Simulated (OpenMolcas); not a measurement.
**Pd⁵⁺ among point charges: CASSCF and CASPT2 levels and susceptibility**

How does a field of 4 point charges split the states of Pd⁵⁺, and what χT follows?

Method: state-averaged CASSCF and CASPT2, spin-orbit coupling by RASSI with atomic mean-field integrals. Code: OpenMolcas 26.06.

### 1 The atom as given

| Quantity | Value |
| --- | --- |
| Species | Pd⁵⁺ (palladium, Z = 46, 41 electrons) |
| Basis | ANO-RCC-VDZP [6s5p3d1f], 43 functions |
| Scalar Hamiltonian | DKH2, point nucleus |
| Inactive shells | 1s 2s 2p 3s 3p 3d 4s 4p |
| Active space | 5 electrons in 5 orbitals (4d) |
| Some configurations of this space | 4d5 |
| Orbitals | optimised for each spin and parity, averaged over all roots |

Outer shells as boxes (Hund's rule):

4d5
```
4d [↑ ][↑ ][↑ ][↑ ][↑ ]
```

The ion sits among 4 point charges of -1.5 e arranged as a tetrahedron (Td), 2.08 Å from the ion.

The work runs as a chain of OpenMolcas steps in one folder; each step below is one input file. Labels, J, g values, rates, χT and fits are worked out afterwards by a script from the matrices that RASSI stores.

### 2 GATEWAY and SEWARD: basis and integrals

Contents of a.inp:

```
&GATEWAY
Coord
1

Pd 0.0 0.0 0.0
Basis=ANO-RCC-VDZP
Group=NoSym
NoMove
AngMom=0.0 0.0 0.0
AMFI
XField
4 Angstrom 0
1.200889 1.200889 1.200889 -1.500000
1.200889 -1.200889 -1.200889 -1.500000
-1.200889 1.200889 -1.200889 -1.500000
-1.200889 -1.200889 1.200889 -1.500000
&SEWARD
```

Launch:

```bash
$ OMP_NUM_THREADS=1 MOLCAS_MEM=1689 MOLCAS_PROJECT=a pymolcas a.inp > a.log
```

What it wrote:

```text
Basis set label: PD.ANO-RCC...6S5P3D1F.

      Electronic valence basis set:
      ------------------
      Associated Effective Charge  46.000000 au
      Associated Actual Charge     46.000000 au
      Nuclear Model: Point charge

      Shell  nPrim  nBasis  Cartesian Spherical Contaminant
         s      21       6        X
         p      18       5        X
         d      13       3                 X
         f       6       1                 X
                  Relativistic Douglas-Kroll-Hess integrals:
                    - DKH order of Hamiltonian: 2
                    - DKH order of Properties : 0
                  Atomic mean-field integrals
```

### 3 Reference wave functions, sextets, 1 root

Contents of a.inp:

```
&RASSCF
FileOrb=start.orb
Symmetry=1
Spin=6
nActEl=5 0 0
Inactive=18
Ras2=5
CIRoot=1 1 1
SDav=1
CIMx=300
Iter=120 100
PrWF=0.3
OrbListing=Nothing
MaxOrb=0
>>> COPY $Project.JobIph JOB001
```

Launch:

```bash
$ OMP_NUM_THREADS=1 MOLCAS_MEM=1689 MOLCAS_PROJECT=a pymolcas a.inp > a.log
```

start.orb holds the contracted functions of the basis, ordered by shell, or the orbitals of the step before.

What it wrote:

```text
Wave function specifications:
      -----------------------------

      Number of closed shell electrons          36
      Number of electrons in active shells       5
      Max number of holes in RAS1 space          0
      Max nr of electrons in RAS3 space          0
      Number of inactive orbitals               18
      Number of active orbitals                  5
      Number of secondary orbitals              20
      Spin quantum number                      2.5
      State symmetry                             1
Orbital specifications:
      -----------------------

      Symmetry species                           1
                                                 a
      Frozen orbitals                            0
      Inactive orbitals                         18
      Active orbitals                            5
      RAS1 orbitals                              0
      RAS2 orbitals                              5
      RAS3 orbitals                              0
      Secondary orbitals                        20
      Deleted orbitals                           0
      Number of basis functions                 43
      Number of CSFs                             1
      Number of root(s) required                 1
      Iter CI   SX   CI       RASSCF       Energy    max ROT     max BLB   max BLB  Level Ln srch  Step   QN
          iter iter root      energy       change     param      element    value   shift minimum  type update
 Nr of preliminary CI iterations:   1
      Total energies have been shifted. Add                -5000.00 au
        1   1    7    1   -42.44454014    0.00E+00   2.43E-01*  18  28 1  7.46E-01*  0.00   0.00    SX    NO
        2   1    7    1   -43.52602852   -1.08E+00*  4.34E-02   16  29 1  1.81E-01*  0.00   0.00    SX    NO
        3   1    7    1   -43.55623027   -3.02E-02* -2.06E-03   18  31 1  2.48E-02*  0.00   0.00    SX    NO
        4   1    6    1   -43.55647695   -2.47E-04*  1.07E-03   21  34 1  1.80E-03*  0.00   0.00    SX    NO
        5   1    5    1   -43.55648539   -8.43E-06*  1.88E-04   16  29 1  8.66E-04*  0.00   0.79    QN   YES
        6   1    4    1   -43.55648612   -7.33E-07*  1.02E-05   18  28 1 -2.52E-05   0.00   1.01    QN   YES
        7   1    3    1   -43.55648612   -1.42E-09   3.66E-06   18  19 1  6.81E-06   0.00   1.23    QN   YES
      Convergence after  7 iterations
        8   1    3    1   -43.55648612   -8.09E-11   3.66E-06   18  28 1  8.83E-07   0.00   1.23    QN   YES
      Natural orbitals and occupation numbers for root  1
      sym 1:   1.000000   1.000000   1.000000   1.000000   1.000000
::    RASSCF root number  1 Total energy:  -5043.55648612
```

### 4 CASSCF: quartets, 24 roots

Contents of a.inp:

```
&RASSCF
FileOrb=start.orb
Symmetry=1
Spin=4
nActEl=5 0 0
Inactive=18
Ras2=5
CIRoot=24 24 1
SDav=24
CIMx=300
Iter=120 100
PrWF=0.3
OrbListing=Nothing
MaxOrb=0
>>> COPY $Project.JobIph JOB002
```

Launch:

```bash
$ OMP_NUM_THREADS=1 MOLCAS_MEM=1689 MOLCAS_PROJECT=a pymolcas a.inp > a.log
```

What it wrote, cut to the lines that bear on the results:

```text
[...]
      Number of active orbitals                  5
[...]
      Spin quantum number                      1.5
[...]
      Active orbitals                            5
[...]
      Number of CSFs                            24
      Number of root(s) required                24
[...]
      Convergence after  7 iterations
[...]
      Natural orbitals and occupation numbers for root  1
      sym 1:   0.680141   0.993020   1.322378   0.965171   1.039291
      Natural orbitals and occupation numbers for root  2
      sym 1:   0.944009   0.993743   1.058667   0.699922   1.303659
      Natural orbitals and occupation numbers for root  3
      sym 1:   0.994244   0.695009   1.307960   0.948468   1.054318
::    RASSCF root number  1 Total energy:  -5043.40691248
::    RASSCF root number  2 Total energy:  -5043.40691248
::    RASSCF root number  3 Total energy:  -5043.40691248
[...]
::    RASSCF root number 21 Total energy:  -5043.30606744
::    RASSCF root number 22 Total energy:  -5043.30598833
::    RASSCF root number 23 Total energy:  -5043.30598833
::    RASSCF root number 24 Total energy:  -5043.30598833
```

### 5 CASSCF: doublets, 75 roots

Contents of a.inp:

```
&RASSCF
FileOrb=start.orb
Symmetry=1
Spin=2
nActEl=5 0 0
Inactive=18
Ras2=5
CIRoot=75 75 1
SDav=75
CIMx=300
Iter=120 100
PrWF=0.3
OrbListing=Nothing
MaxOrb=0
>>> COPY $Project.JobIph JOB003
```

What it wrote, cut to the lines that bear on the results:

```text
[...]
      Number of active orbitals                  5
[...]
      Spin quantum number                      0.5
[...]
      Active orbitals                            5
[...]
      Number of CSFs                            75
      Number of root(s) required                75
[...]
      Convergence after  6 iterations
[...]
      Natural orbitals and occupation numbers for root  1
      sym 1:   0.779262   0.786672   1.228011   1.216535   0.989519
      Natural orbitals and occupation numbers for root  2
      sym 1:   0.792472   0.982919   1.230121   1.210959   0.783528
      Natural orbitals and occupation numbers for root  3
      sym 1:   0.787022   0.987763   0.781837   1.229680   1.213698
::    RASSCF root number  1 Total energy:  -5043.34164021
::    RASSCF root number  2 Total energy:  -5043.34164021
::    RASSCF root number  3 Total energy:  -5043.34164021
[...]
::    RASSCF root number 27 Total energy:  -5043.29104319
::    RASSCF root number 28 Total energy:  -5043.29104319
::    RASSCF root number 29 Total energy:  -5043.29075684
::    RASSCF root number 30 Total energy:  -5043.29075684
```

### 6 RASSI: spin-orbit coupling between the states

Contents of a.inp:

```
&RASSI
NrOfJobIphs=3 1 24 75
1
1 2 3 4 5 6 7 8 9 10 11 12 13 14 15 16 17 18 19 20 21 22 23 24
1 2 3 4 5 6 7 8 9 10 11 12 13 14 15 16 17 18 19 20 21 22 23 24 25 26 27
28 29 30 31 32 33 34 35 36 37 38 39 40 41 42 43 44 45 46 47 48 49 50 51
52 53 54 55 56 57 58 59 60 61 62 63 64 65 66 67 68 69 70 71 72 73 74 75
IphNames
JOB001
JOB002
JOB003
EJob
SpinOrbit
DIPRint=1.0
SOCoupling=1000.0
Subsets=2
Property=9
'ANGMOM' 1 'ANGMOM' 2 'ANGMOM' 3 'MLTPL  1' 1 'MLTPL  1' 2 'MLTPL  1' 3
'AMFI' 1 'AMFI' 2 'AMFI' 3
SOProperty=3
'ANGMOM' 1 'ANGMOM' 2 'ANGMOM' 3
```

What it wrote:

```text
SPIN-FREE ENERGIES:
  (Shifted by EMIN (a.u.) =      -5043.5564861198)

 SF State       Relative EMIN(au)   Rel lowest level(eV)    D:o, cm**(-1)      L_eff

     1             0.0000000000        0.0000000000              0.0000         0.0
     2             0.1495736430        4.0701061723          32827.6202         3.9
     3             0.1495736430        4.0701061723          32827.6202         3.9
     4             0.1495736430        4.0701061723          32827.6202         3.9
     5             0.1505149749        4.0957211184          33034.2186         4.0
     6             0.1505149749        4.0957211184          33034.2186         4.0
     7             0.1505149749        4.0957211184          33034.2186         4.0
     8             0.1505826152        4.0975617033          33049.0640         4.0
     9             0.1506285028        4.0988103703          33059.1351         4.0
    10             0.1506285028        4.0988103703          33059.1351         4.0
    11             0.1770718763        4.8183712190          38862.7848         1.2
    12             0.1770718763        4.8183712190          38862.7848         1.2
    13             0.1770718763        4.8183712190          38862.7848         1.2
    14             0.1849255443        5.0320804130          40586.4657         2.0
    15             0.1849255443        5.0320804130          40586.4657         2.0
    16             0.1849255443        5.0320804130          40586.4657         2.0
    17             0.1851508715        5.0382118786          40635.9193         2.0
    18             0.1851508715        5.0382118786          40635.9193         2.0
    26             0.2148459090        5.8462550125          47153.2267         6.0
    27             0.2148459090        5.8462550125          47153.2267         6.0
    28             0.2148459090        5.8462550125          47153.2267         6.0
    29             0.2153902002        5.8610659306          47272.6848         6.0
    30             0.2153929420        5.8611405382          47273.2865         6.0
    31             0.2153929420        5.8611405382          47273.2865         6.0
    32             0.2153929420        5.8611405382          47273.2865         6.0
    33             0.2158097576        5.8724826696          47364.7670         6.0
    34             0.2158097576        5.8724826696          47364.7670         6.0
    35             0.2158097576        5.8724826696          47364.7670         6.0
    36             0.2159876775        5.8773241175          47403.8159         6.0
    37             0.2160050127        5.8777958306          47407.6205         6.0
    38             0.2160050127        5.8777958306          47407.6205         6.0
    39             0.2425862221        6.6011073872          53241.5217         2.4
    40             0.2425862221        6.6011073872          53241.5217         2.4
    41             0.2425862221        6.6011073872          53241.5217         2.4
    42             0.2456228681        6.6837387350          53907.9884         2.1
    43             0.2456228681        6.6837387350          53907.9884         2.1
    19             0.2497201409        6.7952312067          54807.2359         3.0
    20             0.2504186764        6.8142393254          54960.5467         3.0
    21             0.2504186764        6.8142393254          54960.5467         3.0
    22             0.2504186764        6.8142393254          54960.5467         3.0
Eigenvalues of complex Hamiltonian:
   -----------------------------------
  (Shifted by EMIN (a.u.) =      -5043.5564861198)

 SO State       Relative EMIN(au)   Rel lowest level(eV)    D:o, cm**(-1)     J-value

     1            -0.0024804493        0.0000000000              0.0000         2.4
     2            -0.0024804493        0.0000000000              0.0000         1.6
     3            -0.0024804493        0.0000000000              0.0000         2.2
     4            -0.0024804493        0.0000000000              0.0000         1.6
     5            -0.0024801860        0.0000071650              0.0578         2.0
     6            -0.0024801860        0.0000071650              0.0578         2.0
     7             0.1441416696        3.9897911109          32179.8355         2.0
     8             0.1441416696        3.9897911109          32179.8355         1.8
     9             0.1441416696        3.9897911109          32179.8355         2.1
    10             0.1441416696        3.9897911109          32179.8355         2.4
    11             0.1457533120        4.0336461338          32533.5501         2.0
    12             0.1457533120        4.0336461338          32533.5501         2.0
    13             0.1466561919        4.0582147471          32731.7093         2.9
    14             0.1466561919        4.0582147471          32731.7093         2.9
    15             0.1469040474        4.0649592377          32786.1073         3.0
    16             0.1469040474        4.0649592377          32786.1073         3.1
    17             0.1469040474        4.0649592377          32786.1073         3.0
    18             0.1469040474        4.0649592377          32786.1073         2.9
    19             0.1471195610        4.0708236638          32833.4071         3.7
    20             0.1471195610        4.0708236638          32833.4071         3.7
    21             0.1478743172        4.0913616242          32999.0569         4.8
    22             0.1478743172        4.0913616242          32999.0569         4.8
    23             0.1478743172        4.0913616243          32999.0569         3.4
    24             0.1478743172        4.0913616243          32999.0569         3.4
    25             0.1480001440        4.0947855469          33026.6727         4.4
    26             0.1480001440        4.0947855469          33026.6727         3.7
    27             0.1480001440        4.0947855469          33026.6727         4.2
    28             0.1480001440        4.0947855469          33026.6727         4.6
    29             0.1480369401        4.0957868211          33034.7486         3.9
    30             0.1480369401        4.0957868211          33034.7486         3.9
    31             0.1481339754        4.0984272860          33056.0453         3.6
    32             0.1481339754        4.0984272860          33056.0453         3.6
    33             0.1484936108        4.1082134620          33134.9762         4.0
    34             0.1484936108        4.1082134620          33134.9762         4.0
    35             0.1485680027        4.1102377683          33151.3033         3.3
    36             0.1485680027        4.1102377683          33151.3033         3.9
    37             0.1485680027        4.1102377683          33151.3033         3.4
    38             0.1485680027        4.1102377683          33151.3033         3.8
    39             0.1492577496        4.1290067383          33302.6853         3.1
    40             0.1492577496        4.1290067383          33302.6853         4.1
    41             0.1492577496        4.1290067383          33302.6853         4.1
Weights of the five most important spin-orbit-free states for each spin-orbit state.

 SO State  Total energy (au)           Spin-free states, spin, and weights
 -------------------------------------------------------------------------------------------------------
    1        -0.002480       1 2.5  0.9858   12 1.5  0.0073   13 1.5  0.0034   11 1.5  0.0026    3 1.5  0.0003
    2        -0.002480       1 2.5  0.9858   11 1.5  0.0059   13 1.5  0.0053   12 1.5  0.0021    2 1.5  0.0003
    3        -0.002480       1 2.5  0.9858   12 1.5  0.0058   13 1.5  0.0039   11 1.5  0.0036    3 1.5  0.0003
    4        -0.002480       1 2.5  0.9858   11 1.5  0.0057   13 1.5  0.0050   12 1.5  0.0026    2 1.5  0.0003
    5        -0.002480       1 2.5  0.9858   12 1.5  0.0044   13 1.5  0.0044   11 1.5  0.0044    3 1.5  0.0002
    6        -0.002480       1 2.5  0.9858   13 1.5  0.0044   11 1.5  0.0044   12 1.5  0.0044    2 1.5  0.0002
    7         0.144142       2 1.5  0.2291    3 1.5  0.1658    4 1.5  0.1616    8 1.5  0.1002    9 1.5  0.0628
    8         0.144142       3 1.5  0.2414    4 1.5  0.1989    2 1.5  0.1161    8 1.5  0.1002    7 1.5  0.0646
    9         0.144142       4 1.5  0.1899    2 1.5  0.1838    3 1.5  0.1827    8 1.5  0.1002    9 1.5  0.0628
   10         0.144142       2 1.5  0.2129    4 1.5  0.1915    3 1.5  0.1519    8 1.5  0.1002    9 1.5  0.0628
   11         0.145753       5 1.5  0.1766    7 1.5  0.1766    6 1.5  0.1766    9 1.5  0.1145   10 1.5  0.1145
   12         0.145753       5 1.5  0.1766    7 1.5  0.1766    6 1.5  0.1766    9 1.5  0.1145   10 1.5  0.1145
```

These steps: 27 s of run time, 1 thread of Arm Neoverse V1, shared host.

States without spin-orbit coupling:

```tsv
state	degeneracy	E (cm-1)	free-ion L (%)
6A1	1	0	S (100)
4T1	3	32828	G (96)
4T2	3	33034	G (100)
4A1	1	33049	G (100)
4E	2	33059	G (100)
4T1	3	38863	P (96)
4T2	3	40586	D (100)
4E	2	40636	D (100)
2T2	3	47153	I (97)
2A2	1	47273	I (98)
2T1	3	47273	I (99)
2T2	3	47365	I (99)
2A1	1	47404	I (100)
2E	2	47408	I (100)
2T2	3	53242	D (74)
2E	2	53908	D (97)
4A2	1	54807	F (100)
4T1	3	54961	F (100)
4T2	3	54978	F (99)
2T1	3	55097	F (97)
2A2	1	55273	F (98)
2T2	3	55619	F (72)
2T1	3	58258	H (90)
2E	2	58321	H (79)
```

With spin-orbit coupling:

```json
{"E (cm-1)": "0.0", "Degeneracy": "4", "Label": "Γ8", "2S+1": "6", "g": ""}
{"E (cm-1)": "0.1", "Degeneracy": "2", "Label": "Γ7", "2S+1": "6", "g": "3.33 3.33 3.33"}
{"E (cm-1)": "32180", "Degeneracy": "4", "Label": "Γ8", "2S+1": "4", "g": ""}
{"E (cm-1)": "32534", "Degeneracy": "2", "Label": "Γ7", "2S+1": "4", "g": "1.16 1.16 1.16"}
{"E (cm-1)": "32732", "Degeneracy": "2", "Label": "Γ6", "2S+1": "4", "g": "0.67 0.67 0.67"}
{"E (cm-1)": "32786", "Degeneracy": "4", "Label": "Γ8", "2S+1": "4", "g": ""}
{"E (cm-1)": "32833", "Degeneracy": "2", "Label": "Γ7", "2S+1": "4", "g": "1.36 1.36 1.36"}
{"E (cm-1)": "32999", "Degeneracy": "4", "Label": "Γ8", "2S+1": "4", "g": ""}
{"E (cm-1)": "33027", "Degeneracy": "4", "Label": "Γ8", "2S+1": "4", "g": ""}
{"E (cm-1)": "33035", "Degeneracy": "2", "Label": "Γ6", "2S+1": "4", "g": "0.33 0.33 0.33"}
{"E (cm-1)": "33056", "Degeneracy": "2", "Label": "Γ7", "2S+1": "4", "g": "0.18 0.18 0.18"}
{"E (cm-1)": "33135", "Degeneracy": "2", "Label": "Γ6", "2S+1": "4", "g": "1.68 1.68 1.68"}
{"E (cm-1)": "33151", "Degeneracy": "4", "Label": "Γ8", "2S+1": "4", "g": ""}
{"E (cm-1)": "33303", "Degeneracy": "4", "Label": "Γ8", "2S+1": "4", "g": ""}
{"E (cm-1)": "36189", "Degeneracy": "2", "Label": "Γ7", "2S+1": "4", "g": "2.43 2.43 2.43"}
{"E (cm-1)": "36337", "Degeneracy": "4", "Label": "Γ8", "2S+1": "4", "g": ""}
{"E (cm-1)": "37098", "Degeneracy": "4", "Label": "Γ8", "2S+1": "4", "g": ""}
{"E (cm-1)": "38267", "Degeneracy": "2", "Label": "Γ6", "2S+1": "4", "g": "2.08 2.08 2.08"}
{"E (cm-1)": "40175", "Degeneracy": "2", "Label": "Γ7", "2S+1": "4", "g": "4.28 4.28 4.28"}
{"E (cm-1)": "40465", "Degeneracy": "4", "Label": "Γ8", "2S+1": "4", "g": ""}
{"E (cm-1)": "40629", "Degeneracy": "2", "Label": "Γ6", "2S+1": "4", "g": "3.28 3.28 3.28"}
{"E (cm-1)": "41946", "Degeneracy": "2", "Label": "Γ6", "2S+1": "4", "g": "0.57 0.57 0.57"}
{"E (cm-1)": "42560", "Degeneracy": "4", "Label": "Γ8", "2S+1": "4", "g": ""}
{"E (cm-1)": "42564", "Degeneracy": "2", "Label": "Γ7", "2S+1": "4", "g": "2.44 2.44 2.44"}
```

The table of states holds 24 of 43 computed; the rest, higher up, is left out. Principal g values are given for doublets only; a zero marks a field direction without first-order Zeeman splitting.

Powder χT (cm³ K/mol): 4.36 at 2 K, 4.36 at 5 K, 4.36 at 10 K, 4.36 at 20 K, 4.36 at 50 K, 4.36 at 100 K, 4.36 at 150 K, 4.36 at 200 K, 4.36 at 250 K, 4.36 at 300 K.

A ligand-field fit to the states below 45000 cm-1 gives 10Dq = -1208 cm-1, B = 1085 cm-1 and C = 4438 cm-1 (C/B = 4.09), with a deviation of 9 cm-1.

[end of part 1 of 2]
